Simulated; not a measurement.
# GeC+ (doublet): one geometry, many settings at distance Ge1–C2 = 3.154 Å

Aim: run GeC+ (doublet) at one geometry under a spread of methods and options, and see what each costs and gives.

The runs use an electronic-structure code, Gaussian basis; the settings change from run to run.

20 further runs of the same task are left out: 5 for a known fault of the program, 13 that didn't finish, 2 set aside as unsound or not needed. Runs told in other sessions of the task aren't counted.

### Step 1. The geometry

The geometry derives from a PBE0/def2-TZVP stationary point (not a proven minimum). One bond is set to the value named and the two fragments are kept rigid. No spin-orbit coupling is included. The filled d shell of Ge may be among the frozen orbitals whatever the setting's name suggests.

2 atoms, charge 1, spin multiplicity 2.

Atoms are counted from 1 here; the program's logs count them from 0.

No contacts short enough for the rule that draws bonds.

### Step 2. CCSD(T) on UHF/cc-pVDZ

Input file in.yaml:

```yaml
crystal:
  periodic: [false, false, false]
  atoms:
    - {symbol: Ge, position_ang: [0.000000, 0.000000, 0.000000]}
    - {symbol: C, position_ang: [0.000000, 0.000000, 3.154000]}
basis:
  gaussian: {orbitals: cc-pVDZ}
total_charge: 1
magnetization: {spin_polarized: true, initial_magnetization: 1}
correlation: {method: ccsd_t, electrons: all}
scf: {lower_state_search: off}
```

The run is started by

```sh
dft run in.yaml --threads 1 --pin off --events-out ev --progress --plain --max-ram 2393MiB
```

The log of the run, cut to the lines that bear on the results:

```text
Functional definition: HF
  name "HF"
  cite "Fock, Z. Phys. 61, 126 (1930) doi:10.1007/BF01340294"
  parent pbe
[...]
462 factors; integrals over basis functions are off by at most 3.6e-4 eV
[...]
mean field -57489.94701482 eV, -2112.7165847088 hartree, gradient 1.5e-6 eV, S^2 1.768135; 0 other end points of the search recorded, 0 dependent functions left out
reference -57489.94701482 eV, -2112.7165847088 hartree; 19, 18 occupied and 22, 23 virtual orbitals, 462 factors
second order -2.95646289 eV of doubles, -0.00000000 eV of singles
cycle   1  -3.57960434 eV  change   -6.2e-1 eV  update   7.3e-2
[...]
cycle  15  -3.94979857 eV  change    1.9e-5 eV  update   4.0e-5
perturbative correction -0.08780895 eV, -0.0032269194 hartree
Total energy: -57493.98462233 eV, -2112.8649640483 hartree
Checks for a lower state left out: stability, starts, cluster_reference, orbital_swaps, neighbouring_geometries, increment
```

It took 2.8 s on 1 thread of Intel Xeon at 2.60GHz, shared host.

From the report: ⟨S²⟩ of the determinant 1.768 (pure doublet: 0.75); correlation -4.0376 eV; T1 0.008; largest double amplitude 0.11. The determinant of CCSD(T) (⟨S²⟩ 1.77) is far from a pure spin state, so its energy mixes those of several spin states; high orders of coupled cluster remove much of that, low ones don't.

### Step 3. CCSD(T) on UHF/cc-pVDZ

in.yaml, as its differences from that of step 2:

```diff
@@ -9,3 +9,4 @@
 magnetization: {spin_polarized: true, initial_magnetization: 1}
-correlation: {method: ccsd_t, electrons: all}
-scf: {lower_state_search: off}
+correlation: {method: ccsd_t, electrons: outside_noble_gas}
+scf: {omitted_lower_state_checks: [cluster_reference]}
+output: {forces: true}
```

Same command.

The log of the run, cut to the lines that bear on the results:

```text
Functional definition: HF
  name "HF"
  cite "Fock, Z. Phys. 61, 126 (1930) doi:10.1007/BF01340294"
  parent pbe
[...]
462 factors; integrals over basis functions are off by at most 3.6e-4 eV
[...]
mean field -57489.94701482 eV, -2112.7165847088 hartree, gradient 1.0e-6 eV, S^2 1.768135; 24 other end points of the search recorded, 0 dependent functions left out
15 core orbitals not correlated: weight in the atoms' cores, before any rotation towards them, 1.000 or more for the frozen orbitals, at most 0.000 for the correlated occupied ones
reference -57489.94701482 eV, -2112.7165847088 hartree; 4, 3 occupied and 22, 23 virtual orbitals, 462 factors
second order -2.32283587 eV of doubles, -0.00000000 eV of singles
cycle   1  -2.97043960 eV  change   -6.5e-1 eV  update   7.1e-2
[...]
cycle  37  -3.32350285 eV  change    1.3e-8 eV  update   2.0e-8
perturbative correction -0.05473571 eV, -0.0020115001 hartree
[...]
Total energy: -57493.32525337 eV, -2112.8407326858 hartree
Atom 0 at     0.000000     0.000000     0.000000 Å, force    -0.000000     0.000000     0.468516 eV/Å
Atom 1 at     0.000000     0.000000     3.154000 Å, force    -0.000000    -0.000000    -0.468516 eV/Å
Dipole moment:     0.000000     0.000000    -0.112310 e Å
Checks for a lower state left out: cluster_reference
```

Run time: 9 s. Hardware: 1 thread of Intel Xeon at 2.60GHz, shared host.

From the report: ⟨S²⟩ of the determinant 1.768 (pure doublet: 0.75); correlation -3.3782 eV; T1 0.017; largest double amplitude 0.11. The determinant of CCSD(T) (⟨S²⟩ 1.77) is far from a pure spin state, so its energy mixes those of several spin states; high orders of coupled cluster remove much of that, low ones don't.

### Step 4. CCSDT on ROHF/STO-3G

Input file in.yaml:

```yaml
crystal:
  periodic: [false, false, false]
  atoms:
    - {symbol: Ge, position_ang: [0.000000, 0.000000, 0.000000]}
    - {symbol: C, position_ang: [0.000000, 0.000000, 3.154000]}
basis:
  gaussian: {orbitals: STO-3G}
total_charge: 1
magnetization: {spin_polarized: false, initial_magnetization: 1}
correlation: {method: ccsdt, electrons: outside_noble_gas, diis_vectors: 1}
```

Launched as before.

The log of the run, cut to the lines that bear on the results:

```text
Functional definition: HF
  name "HF"
  cite "Fock, Z. Phys. 61, 126 (1930) doi:10.1007/BF01340294"
  parent pbe
[...]
266 factors; integrals over basis functions are off by at most 3.6e-8 eV
[...]
mean field -56833.72756572 eV, -2088.6009647560 hartree, gradient 7.6e-7 eV, S^2 0.750000; 24 other end points of the search recorded, 0 dependent functions left out
[...]
determinant -56833.72756572 eV, -2088.6009647560 hartree, with singles and doubles -56835.70572708 eV, -2088.6736608450 hartree
determinant -56833.31552609 eV, -2088.5858225788 hartree, with singles and doubles -56837.29404064 eV, -2088.7320302918 hartree
determinant -56832.98335397 eV, -2088.5736154785 hartree, with singles and doubles -56835.08093233 eV, -2088.6507000617 hartree
determinant -56832.78361200 eV, -2088.5662750967 hartree, with singles and doubles -56834.66909245 eV, -2088.6355652254 hartree
[...]
determinant -56832.71276320 eV, -2088.5636714514 hartree, with singles and doubles -56834.67094312 eV, -2088.6356332360 hartree
determinant -56831.21296320 eV, -2088.5085548178 hartree, with singles and doubles -56835.97214759 eV, -2088.6834516184 hartree
determinant -56833.31552609 eV, -2088.5858225788 hartree, with singles and doubles -56837.35577789 eV, -2088.7342990939 hartree
unrestricted determinant -56836.08361224 eV, -2088.6875478686 hartree, S^2 1.7535
15 core orbitals not correlated, not the lowest: weight in the atoms' cores, before any rotation towards them, 0.999 or more for the frozen orbitals, at most 0.001 for the correlated occupied ones
reference -56833.31552609 eV, -2088.5858225788 hartree; 4, 3 occupied and 4, 5 virtual orbitals, 266 factors
second order -2.10294388 eV of doubles, -0.01351776 eV of singles
cycle   1  -4.04024884 eV  change    3.0e-6 eV  update   8.1e-3
[...]
cycle 154  -4.05023168 eV  change   -1.1e-8 eV  update   1.3e-7
WARN: these amplitudes may be one of several solutions (largest doubles amplitude 0.54, level shift 5.36 eV)
Total energy: -56837.36575777 eV, -2088.7346658477 hartree
```

Wall time 6.5 s (1 thread of Intel Xeon at 2.60GHz, shared host).

From the report: correlation -4.0502 eV; T1 0.101; largest double amplitude 0.54. The report flags that the cluster equations may have other roots.

### Step 5. CCSD/def2-SVP

Input file in.yaml:

```yaml
crystal:
  periodic: [false, false, false]
  atoms:
    - {symbol: Ge, position_ang: [0.000000, 0.000000, 0.000000]}
    - {symbol: C, position_ang: [0.000000, 0.000000, 3.154000]}
basis:
  gaussian: {orbitals: def2-SVP}
total_charge: 1
magnetization: {spin_polarized: true, initial_magnetization: 1}
hamiltonian: {xc: {name: PBE0}}
correlation: {method: ccsd, electrons: outside_noble_gas}
output: {forces: true}
```

Same command.

The log of the run, cut to the lines that bear on the results:

```text
Functional definition: PBE0
  name "PBE0"
  cite "Adamo & Barone, J. Chem. Phys. 110, 6158 (1999) doi:10.1063/1.478522"
  cite "Perdew, Burke & Ernzerhof, Phys. Rev. Lett. 77, 3865 (1996) doi:10.1103/PhysRevLett.77.3865"
  parent pbe
[...]
460 factors; integrals over basis functions are off by at most 3.7e-4 eV
[...]
mean field -57521.77191603 eV, -2113.8861282569 hartree, gradient 1.7e-8 eV, S^2 1.756386; 21 other end points of the search recorded, 0 dependent functions left out
15 core orbitals not correlated: weight in the atoms' cores, before any rotation towards them, 1.000 or more for the frozen orbitals, at most 0.000 for the correlated occupied ones
reference -57482.01095165 eV, -2112.4249397669 hartree; 4, 3 occupied and 27, 28 virtual orbitals, 460 factors
second order -2.46835760 eV of doubles, -0.18581580 eV of singles
cycle   1  -3.22891692 eV  change   -5.8e-1 eV  update   6.9e-2
[...]
cycle   8  -3.54392829 eV  change  -4.0e-10 eV  update   7.6e-9
[...]
Total energy: -57485.55487995 eV, -2112.5551767295 hartree
Atom 0 at     0.000000     0.000000     0.000000 Å, force     0.000000     0.000000     0.413480 eV/Å
Atom 1 at     0.000000     0.000000     3.154000 Å, force    -0.000000     0.000000    -0.413480 eV/Å
Dipole moment:     0.000000    -0.000000    -0.129050 e Å
```

Wall time 23 s (1 thread of Intel Xeon at 2.60GHz, shared host).

From the report: ⟨S²⟩ of the determinant 1.756 (pure doublet: 0.75); correlation -3.5439 eV; T1 0.036; largest double amplitude 0.10. The determinant of CCSD (⟨S²⟩ 1.76) is far from a pure spin state, so its energy mixes those of several spin states; that is harmless only where they are near-degenerate. The orbitals are Kohn-Sham ones, so correlation energy and T1 don't compare with those on Hartree-Fock orbitals.

(Part 1 of 2 ends here.)
